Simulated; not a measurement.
**ClFH₃NOTi: a spread of methods and bases**

Aim: run ClFH₃NOTi under a spread of inputs, and see what each costs and gives.

Computed with an electronic-structure code, Gaussian basis. Level: the settings change from run to run.

## (1) The relaxed structure

An earlier PBE0-D4 in a triple-zeta def2 set relaxation fixed the geometry.

8 atoms, charge 0, spin multiplicity 1.

Atoms are counted from 1 here; the program's logs count them from 0.

Bond lengths: N1–Ti2 1.854 Å, N1–H6 1.010 Å, N1–H7 1.011 Å, Ti2–O3 1.765 Å, Ti2–F4 1.759 Å, Ti2–Cl5 2.218 Å, O3–H8 0.957 Å. Angles: Ti2–N1–H6 124.3°, Ti2–N1–H7 124.5°, H6–N1–H7 111.2°, N1–Ti2–O3 106.6°, N1–Ti2–F4 109.0°, N1–Ti2–Cl5 110.0°, O3–Ti2–F4 114.3°, O3–Ti2–Cl5 110.1°, F4–Ti2–Cl5 106.8°, Ti2–O3–H8 145.1°.

## (2) r2SCAN50/aug-cc-pVDZ

This run has unrestricted orbitals, D3(BJ) dispersion.

Contents of in.yaml:

```yaml
crystal:
  periodic: [false, false, false]
  atoms:
    - {symbol: N, position_ang: [-1.061816, 0.916497, 0.144941]}
    - {symbol: Ti, position_ang: [0.381359, -0.136813, -0.351148]}
    - {symbol: O, position_ang: [0.480878, -1.443069, 0.830923]}
    - {symbol: F, position_ang: [0.151973, -0.676501, -2.009812]}
    - {symbol: Cl, position_ang: [2.244928, 1.064923, -0.318094]}
    - {symbol: H, position_ang: [-1.517479, 0.869226, 1.045527]}
    - {symbol: H, position_ang: [-1.475347, 1.631980, -0.437423]}
    - {symbol: H, position_ang: [0.887704, -2.283445, 1.039385]}
basis:
  gaussian: {orbitals: aug-cc-pVDZ}
magnetization: {spin_polarized: true, initial_magnetization: 0}
hamiltonian: {xc: {name: r2SCAN50}, dispersion: d3bj}
output: {forces: true}
```

Launch:

```bash
$ dft run in.yaml --threads 4 --pin off --events-out ev --progress --plain --max-ram 10444MiB
```

Output (excerpt; [...] marks lines left out):

```text
Warning: the engine holds no damping parameters fitted to this dispersion correction and functional, so the run takes those fitted to r2scan50 beside the three-body term, which d3bj leaves out (hamiltonian.dispersion, under Limitations)
Functional definition: r2SCAN50
  name "r2SCAN50"
  cite "Bursch, Neugebauer, Ehlert & Grimme, J. Chem. Phys. 156, 134105 (2022) doi:10.1063/5.0086040"
  cite "Furness, Kaplan, Ning, Perdew & Sun, J. Phys. Chem. Lett. 11, 8208 (2020) doi:10.1021/acs.jpclett.0c02405"
  cite "Furness, Kaplan, Ning, Perdew & Sun, J. Phys. Chem. Lett. 11, 9248 (2020) doi:10.1021/acs.jpclett.0c03077"
  parent r2scan
[...]
1783 factors; integrals over basis functions are off by at most 7.2e-4 eV
[...]
mean field -41940.54035263 eV, -1541.2864296399 hartree, gradient 7.3e-5 eV, S^2 0.000000; 0 other end points of the search recorded, 0 dependent functions left out
[...]
reference -41940.54038127 eV, -1541.2864306925 hartree; 33, 33 occupied and 149, 149 virtual orbitals, 1783 factors
Total energy: -41940.60687560 eV, -1541.2888743140 hartree
Atom 0 at    -1.061816     0.916497     0.144941 Å, force     0.178689    -0.140783    -0.067711 eV/Å
Atom 1 at     0.381359    -0.136813    -0.351148 Å, force    -0.284890    -0.013109     0.189065 eV/Å
Atom 2 at     0.480878    -1.443069     0.830923 Å, force     0.147987    -0.126669    -0.126062 eV/Å
Atom 3 at     0.151973    -0.676501    -2.009812 Å, force     0.034103     0.073915     0.245149 eV/Å
Atom 4 at     2.244928     1.064923    -0.318094 Å, force    -0.112201    -0.079700    -0.004988 eV/Å
Atom 5 at    -1.517479     0.869226     1.045527 Å, force     0.125420     0.001703    -0.210671 eV/Å
Atom 6 at    -1.475347     1.631980    -0.437423 Å, force     0.107560    -0.175314     0.131779 eV/Å
Atom 7 at     0.887704    -2.283445     1.039385 Å, force    -0.196666     0.459957    -0.156561 eV/Å
Dipole moment:    -0.423853    -0.189016     0.396592 e Å
```

Wall time 9.5 s (4 threads of INTEL XEON PLATINUM 8581C at 2.10GHz, shared host); peak memory 0.93 GiB.

Largest force 0.524 eV/Å, dipole 2.93 D, ⟨S²⟩ 0.000.

## (3) r2SCANh/ANO-RCC-VTZP

in.yaml, as its differences from that of step 2:

```diff
@@ -12,5 +12,4 @@
 basis:
-  gaussian: {orbitals: aug-cc-pVDZ}
-magnetization: {spin_polarized: true, initial_magnetization: 0}
-hamiltonian: {xc: {name: r2SCAN50}, dispersion: d3bj}
+  gaussian: {orbitals: ANO-RCC-VTZP}
+hamiltonian: {xc: {name: r2SCANh}}
 output: {forces: true}
```

Launched as before.

Output (excerpt; [...] marks lines left out):

```text
Functional definition: r2SCANh
  name "r2SCANh"
  cite "Bursch, Neugebauer, Ehlert & Grimme, J. Chem. Phys. 156, 134105 (2022) doi:10.1063/5.0086040"
  cite "Furness, Kaplan, Ning, Perdew & Sun, J. Phys. Chem. Lett. 11, 8208 (2020) doi:10.1021/acs.jpclett.0c02405"
  cite "Furness, Kaplan, Ning, Perdew & Sun, J. Phys. Chem. Lett. 11, 9248 (2020) doi:10.1021/acs.jpclett.0c03077"
  parent r2scan
[...]
1702 factors; their error is unknown
[...]
mean field -42108.15514953 eV, -1547.4461598124 hartree, gradient 1.6e-5 eV, S^2 0.000000; 0 other end points of the search recorded, 0 dependent functions left out
[...]
reference -42108.15517365 eV, -1547.4461606988 hartree; 33, 33 occupied and 192, 192 virtual orbitals, 1702 factors
Total energy: -42108.15517365 eV, -1547.4461606988 hartree
Relativity: scalar
Atom 0 at    -1.061816     0.916497     0.144941 Å, force    -0.137185     0.071000     0.042391 eV/Å
Atom 1 at     0.381359    -0.136813    -0.351148 Å, force     0.091017    -0.003717    -0.101185 eV/Å
Atom 2 at     0.480878    -1.443069     0.830923 Å, force     0.022449    -0.158519     0.099124 eV/Å
Atom 3 at     0.151973    -0.676501    -2.009812 Å, force    -0.003063     0.003451     0.013425 eV/Å
Atom 4 at     2.244928     1.064923    -0.318094 Å, force     0.035238     0.013175    -0.009176 eV/Å
Atom 5 at    -1.517479     0.869226     1.045527 Å, force     0.013359     0.025540    -0.074821 eV/Å
Atom 6 at    -1.475347     1.631980    -0.437423 Å, force     0.013193    -0.042416     0.064462 eV/Å
Atom 7 at     0.887704    -2.283445     1.039385 Å, force    -0.035008     0.091487    -0.034219 eV/Å
Dipole moment:    -0.408292    -0.191410     0.381261 e Å
```

It took 10 s on 4 threads of INTEL XEON PLATINUM 8581C at 2.10GHz, shared host; peak memory 1 GiB.

Largest force 0.188 eV/Å, dipole 2.84 D.

## (4) B3LYP5/6-31G*

Set apart from the defaults: unrestricted orbitals, density fitting with def2-universal-jkfit.

in.yaml, as its differences from that of step 3:

```diff
@@ -12,4 +12,4 @@
 basis:
-  gaussian: {orbitals: ANO-RCC-VTZP}
-hamiltonian: {xc: {name: r2SCANh}}
-output: {forces: true}
+  gaussian: {orbitals: "6-31G*", fitting: {mean_field: def2-universal-jkfit}}
+magnetization: {spin_polarized: true, initial_magnetization: 0}
+hamiltonian: {xc: {name: B3LYP5}}
```

Launched as before.

Output (excerpt; [...] marks lines left out):

```text
Functional definition: B3LYP5
  name "B3LYP5"
  cite "Stephens, Devlin, Chabalowski & Frisch, J. Phys. Chem. 98, 11623 (1994) doi:10.1021/j100096a001"
  cite "Becke, Phys. Rev. A 38, 3098 (1988) doi:10.1103/PhysRevA.38.3098"
  cite "Lee, Yang & Parr, Phys. Rev. B 37, 785 (1988) doi:10.1103/PhysRevB.37.785"
  cite "Vosko, Wilk & Nusair, Can. J. Phys. 58, 1200 (1980) doi:10.1139/p80-159"
[...]
677 factors; integrals over basis functions are off by at most 1.5e-1 eV
[...]
mean field -41938.66275813 eV, -1541.2174293148 hartree, gradient 5.8e-5 eV, S^2 0.000000; 0 other end points of the search recorded, 0 dependent functions left out
reference -41938.66307241 eV, -1541.2174408643 hartree; 33, 33 occupied and 73, 73 virtual orbitals, 677 factors
Total energy: -41938.66307241 eV, -1541.2174408643 hartree
```

Run time: 1.4 s. Hardware: 4 threads of INTEL XEON PLATINUM 8581C at 2.10GHz, shared host; peak memory 0.3 GiB.

⟨S²⟩ 0.000.

## (5) B2PLYP/def2-TZVPP

Set apart from the defaults: multiplicity 3.

in.yaml, as its differences from that of step 4:

```diff
@@ -12,4 +12,4 @@
 basis:
-  gaussian: {orbitals: "6-31G*", fitting: {mean_field: def2-universal-jkfit}}
-magnetization: {spin_polarized: true, initial_magnetization: 0}
-hamiltonian: {xc: {name: B3LYP5}}
+  gaussian: {orbitals: def2-TZVPP}
+magnetization: {spin_polarized: true, initial_magnetization: 2}
+hamiltonian: {xc: {name: B2PLYP}}
```

Same command.

Output (excerpt; [...] marks lines left out):

```text
Functional definition: B2PLYP
  name "B2PLYP"
  cite "Grimme, J. Chem. Phys. 124, 034108 (2006) doi:10.1063/1.2148954"
  cite "Becke, Phys. Rev. A 38, 3098 (1988) doi:10.1103/PhysRevA.38.3098"
  cite "Lee, Yang & Parr, Phys. Rev. B 37, 785 (1988) doi:10.1103/PhysRevB.37.785"
[...]
1540 factors; integrals over basis functions are off by at most 1.0e-3 eV
[...]
mean field -41923.50127891 eV, -1540.6602552302 hartree, gradient 6.9e-6 eV, S^2 2.008211; 8 other end points of the search recorded, 0 dependent functions left out
13 core orbitals not correlated: weight in the atoms' cores, before any rotation towards them, 1.000 or more for the frozen orbitals, at most 0.000 for the correlated occupied ones
reference -41923.50145491 eV, -1540.6602616979 hartree; 21, 19 occupied and 207, 209 virtual orbitals, 1540 factors
second order -41.39431679 eV of doubles, -0.00000000 eV of singles
Total energy: -41934.67792044 eV, -1541.0709892306 hartree
```

Run time: 30 s. Hardware: 4 threads of INTEL XEON PLATINUM 8581C at 2.10GHz, shared host; peak memory 1.2 GiB.

⟨S²⟩ 2.008.

## (6) wB97/STO-3G

in.yaml, as its differences from that of step 5:

```diff
@@ -12,4 +12,4 @@
 basis:
-  gaussian: {orbitals: def2-TZVPP}
-magnetization: {spin_polarized: true, initial_magnetization: 2}
-hamiltonian: {xc: {name: B2PLYP}}
+  gaussian: {orbitals: STO-3G}
+hamiltonian: {xc: {name: wB97}}
+output: {forces: true}
```

Launched as before.

Output (excerpt; [...] marks lines left out):

```text
Functional definition: wB97
  name "wB97"
  cite "Chai & Head-Gordon, J. Chem. Phys. 128, 084106 (2008) doi:10.1063/1.2834918"
  cite "Becke, J. Chem. Phys. 107, 8554 (1997) doi:10.1063/1.475007"
[...]
  # The coefficients of nought are those of the uniform gas.
[...]
      + integral(e_c_pw_opposite_spin*poly(b97_u_opposite, 1, cos1, cos2, cos3, cos4))
595 factors; integrals over basis functions are off by at most 1.2e-4 eV
209 factors; integrals over basis functions are off by at most 2.2e-6 eV
[...]
mean field -41488.55260219 eV, -1524.6761861797 hartree, gradient 8.6e-6 eV, S^2 0.000000; 0 other end points of the search recorded, 0 dependent functions left out
[...]
reference -41488.55259603 eV, -1524.6761859530 hartree; 33, 33 occupied and 12, 12 virtual orbitals, 595 factors
Total energy: -41488.55259603 eV, -1524.6761859530 hartree
Atom 0 at    -1.061816     0.916497     0.144941 Å, force     1.354882    -1.073824    -0.594761 eV/Å
Atom 1 at     0.381359    -0.136813    -0.351148 Å, force     0.040207    -2.069766    -0.905469 eV/Å
Atom 2 at     0.480878    -1.443069     0.830923 Å, force    -0.927993     3.600205    -2.084564 eV/Å
Atom 3 at     0.151973    -0.676501    -2.009812 Å, force     0.420265     0.783514     2.413701 eV/Å
Atom 4 at     2.244928     1.064923    -0.318094 Å, force    -0.178051    -0.221313    -0.085960 eV/Å
Atom 5 at    -1.517479     0.869226     1.045527 Å, force    -0.830063     0.166457     1.216760 eV/Å
Atom 6 at    -1.475347     1.631980    -0.437423 Å, force    -0.824154     1.067385    -0.614003 eV/Å
Atom 7 at     0.887704    -2.283445     1.039385 Å, force     0.944907    -2.252658     0.654297 eV/Å
Dipole moment:    -0.547274    -0.515604     0.158673 e Å
```

Wall time 1.2 s (4 threads of INTEL XEON PLATINUM 8581C at 2.10GHz, shared host).

Largest force 4.262 eV/Å, dipole 3.69 D.

## (7) revPBE/def2-mTZVP

This run has high accuracy, the search for lower states set to light.

in.yaml, as its differences from that of step 6:

```diff
@@ -12,4 +12,6 @@
 basis:
-  gaussian: {orbitals: STO-3G}
-hamiltonian: {xc: {name: wB97}}
+  gaussian: {orbitals: def2-mTZVP}
+hamiltonian: {xc: {name: revPBE}}
+accuracy: high
+scf: {lower_state_search: light}
 output: {forces: true}
```

Launched as before.

Output (excerpt; [...] marks lines left out):

```text
Functional definition: revPBE
  name "revPBE"
  cite "Zhang & Yang, Phys. Rev. Lett. 80, 890 (1998) doi:10.1103/PhysRevLett.80.890"
  cite "Perdew, Burke & Ernzerhof, Phys. Rev. Lett. 77, 3865 (1996) doi:10.1103/PhysRevLett.77.3865"
[...]
2422 factors; integrals over basis functions are off by at most 1.8e-8 eV
[...]
mean field -41942.99647271 eV, -1541.3766903881 hartree, gradient 3.5e-8 eV, S^2 0.000000; 0 other end points of the search recorded, 0 dependent functions left out
[...]
reference -41942.99647999 eV, -1541.3766906554 hartree; 33, 33 occupied and 93, 93 virtual orbitals, 2422 factors
Total energy: -41942.99647999 eV, -1541.3766906554 hartree
Atom 0 at    -1.061816     0.916497     0.144941 Å, force    -0.210742     0.113421     0.066056 eV/Å
Atom 1 at     0.381359    -0.136813    -0.351148 Å, force     0.303748     0.178535    -0.020840 eV/Å
Atom 2 at     0.480878    -1.443069     0.830923 Å, force    -0.325975    -0.059355     0.609315 eV/Å
Atom 3 at     0.151973    -0.676501    -2.009812 Å, force    -0.133404    -0.293519    -0.950356 eV/Å
Atom 4 at     2.244928     1.064923    -0.318094 Å, force     0.522619     0.340580     0.003111 eV/Å
Atom 5 at    -1.517479     0.869226     1.045527 Å, force    -0.268247     0.022410     0.443364 eV/Å
Atom 6 at    -1.475347     1.631980    -0.437423 Å, force    -0.242621     0.378031    -0.261154 eV/Å
Atom 7 at     0.887704    -2.283445     1.039385 Å, force     0.354622    -0.680102     0.110504 eV/Å
Dipole moment:    -0.439868    -0.205147     0.381255 e Å
```

It took 3.7 s on 4 threads of INTEL XEON PLATINUM 8581C at 2.10GHz, shared host; peak memory 0.41 GiB.

Largest force 1.004 eV/Å, dipole 2.96 D.

## (8) B97M-V/def2-TZVP

in.yaml, as its differences from that of step 7:

```diff
@@ -12,6 +12,4 @@
 basis:
-  gaussian: {orbitals: def2-mTZVP}
-hamiltonian: {xc: {name: revPBE}}
-accuracy: high
-scf: {lower_state_search: light}
+  gaussian: {orbitals: def2-TZVP}
+hamiltonian: {xc: {name: B97M-V}}
 output: {forces: true}
```

Launched as before.

Output (excerpt; [...] marks lines left out):

```text
Functional definition: B97M-V
  name "B97M-V"
  cite "Mardirossian & Head-Gordon, J. Chem. Phys. 142, 074111 (2015) doi:10.1063/1.4907719"
  cite "Becke, J. Chem. Phys. 107, 8554 (1997) doi:10.1063/1.475007"
  cite "Vydrov & Van Voorhis, J. Chem. Phys. 133, 244103 (2010) doi:10.1063/1.3521275"
  # Of w^i u^j: cxij and so on, Table III.
[...]
  gx(w, u) = cx00 + cx01*u + cx02*u^2 + (cx10 + cx11*u)*w
  gss(w, u) = css00 + css02*u^2 + css10*w + (css32*w^3 + css42*w^4)*u^2
  gos(w, u) = cos00 + cos01*u + cos03*u^3 + cos10*w + cos32*w^3*u^2
[...]
      + integral(e_c_pw_mod_opposite_spin*gos(b97_w_opposite, b97_u_opposite)) + vv10(b, c)
1263 factors; their error is unknown
[...]
mean field -41939.66549059 eV, -1541.2542790528 hartree, gradient 1.1e-5 eV, S^2 0.000000; 0 other end points of the search recorded, 0 dependent functions left out
[...]
reference -41939.66556507 eV, -1541.2542817901 hartree; 33, 33 occupied and 160, 160 virtual orbitals, 1263 factors
Total energy: -41939.66556507 eV, -1541.2542817901 hartree
Atom 0 at    -1.061816     0.916497     0.144941 Å, force    -0.312833     0.188381     0.113493 eV/Å
Atom 1 at     0.381359    -0.136813    -0.351148 Å, force     0.179212    -0.002573    -0.113243 eV/Å
Atom 2 at     0.480878    -1.443069     0.830923 Å, force     0.025140    -0.268545     0.212259 eV/Å
Atom 3 at     0.151973    -0.676501    -2.009812 Å, force    -0.020997    -0.039870    -0.153974 eV/Å
Atom 4 at     2.244928     1.064923    -0.318094 Å, force     0.119760     0.068100    -0.014231 eV/Å
Atom 5 at    -1.517479     0.869226     1.045527 Å, force     0.023059     0.057962    -0.155612 eV/Å
Atom 6 at    -1.475347     1.631980    -0.437423 Å, force     0.022201    -0.087181     0.137025 eV/Å
Atom 7 at     0.887704    -2.283445     1.039385 Å, force    -0.035542     0.083726    -0.025717 eV/Å
Dipole moment:    -0.408518    -0.202991     0.380494 e Å
```

Run time: 4.6 s. Hardware: 4 threads of INTEL XEON PLATINUM 8581C at 2.10GHz, shared host; peak memory 0.38 GiB.

Largest force 0.382 eV/Å, dipole 2.85 D.

## (9) PBEsol/cc-pVDZ

Options: charge +1, multiplicity 2, atoms shaken by 0.15 Å.

Contents of in.yaml:

```yaml
crystal:
  periodic: [false, false, false]
  atoms:
    - {symbol: N, position_ang: [-0.936725, 0.842616, 0.211368]}
    - {symbol: Ti, position_ang: [0.401403, -0.066956, -0.266863]}
    - {symbol: O, position_ang: [0.487071, -1.369842, 0.738845]}
    - {symbol: F, position_ang: [0.246554, -0.786844, -2.015492]}
    - {symbol: Cl, position_ang: [2.288496, 0.981783, -0.212531]}
    - {symbol: H, position_ang: [-1.629535, 0.654216, 1.346606]}
    - {symbol: H, position_ang: [-1.592776, 1.549217, -0.329267]}
    - {symbol: H, position_ang: [0.888442, -2.180244, 1.109372]}
basis:
  gaussian: {orbitals: cc-pVDZ}
total_charge: 1
magnetization: {spin_polarized: true, initial_magnetization: 1}
hamiltonian: {xc: {name: PBEsol}}
```

Launched as before.

Output:

```text
Functional definition: PBEsol
  name "PBEsol"
  cite "Perdew et al., Phys. Rev. Lett. 100, 136406 (2008) doi:10.1103/PhysRevLett.100.136406"
  cite "Perdew, Burke & Ernzerhof, Phys. Rev. Lett. 77, 3865 (1996) doi:10.1103/PhysRevLett.77.3865"
  parent pbesol
  exchange = pbesol_x
  correlation = pbesol_c
1372 factors; their error is unknown
mean field evaluation 1: about -41815.2111 eV, gradient 9.6e1 eV
mean field evaluation 2: about -41330.6094 eV, gradient 3.0e2 eV
mean field evaluation 4: about -41636.9974 eV, gradient 2.3e2 eV
mean field evaluation 8: about -41853.3226 eV, gradient 1.6e1 eV
mean field evaluation 16: about -41854.2804 eV, gradient 3.2e-2 eV
mean field evaluation 32: about -41854.2286 eV, gradient 1.8e-5 eV
mean field -41854.22864036 eV, -1538.1145327182 hartree, gradient 1.8e-5 eV, S^2 0.756750; 6 other end points of the search recorded, 0 dependent functions left out
reference -41854.22872598 eV, -1538.1145358647 hartree; 33, 32 occupied and 85, 86 virtual orbitals, 1372 factors
Total energy: -41854.22872598 eV, -1538.1145358647 hartree
```

Run time: 3.5 s. Hardware: 4 threads of INTEL XEON PLATINUM 8581C at 2.10GHz, shared host; peak memory 0.3 GiB.

⟨S²⟩ 0.757.

## (10) All runs side by side

```csv
level,charge,multiplicity,geometry,functions,energy (eV),time
r2SCAN50/aug-cc-pVDZ,0,1,relaxed,182,-41940.607,9.5 s
r2SCANh/ANO-RCC-VTZP,0,1,relaxed,225,-42108.155,10 s
B3LYP5/6-31G*,0,1,relaxed,106,-41938.663,1.4 s
B2PLYP/def2-TZVPP,0,3,relaxed,241,-41934.678,30 s
wB97/STO-3G,0,1,relaxed,45,-41488.553,1.2 s
revPBE/def2-mTZVP,0,1,relaxed,126,-41942.996,3.7 s
B97M-V/def2-TZVP,0,1,relaxed,193,-41939.666,4.6 s
PBEsol/cc-pVDZ,1,2,shaken,118,-41854.229,3.5 s
```

## (11) Results

| quantity | value |
| --- | --- |
| runs | 8 |
| quickest | wB97/STO-3G, 1.2 s |
| slowest | B2PLYP/def2-TZVPP, 30 s |
| spread of total energies, same state and geometry | 619.6 eV |
| dipole, same state and geometry | 2.84 to 3.69 D |

B2PLYP/def2-TZVPP took 25 times as long as wB97/STO-3G. The jobs differ in tasks and options as well as level. The totals spread over 620 eV; they can't be compared across methods or bases. Some of these runs are scalar-relativistic and others not, which shifts the totals of all-electron atoms past neon by eV; core potentials, where a basis has them, take the core out of the total altogether. At the PBE0-D4/def2-TZVP geometry and in the same state, runs without warnings or point charges leave forces up to 4.26 eV/Å (wB97/STO-3G). At that geometry and state the dipole changes by 30 % between the lowest and highest value.

Hardware for the timed runs behind this: 4 threads of Intel Xeon Platinum 8581C. The machines were shared with other jobs. The program was a development build.
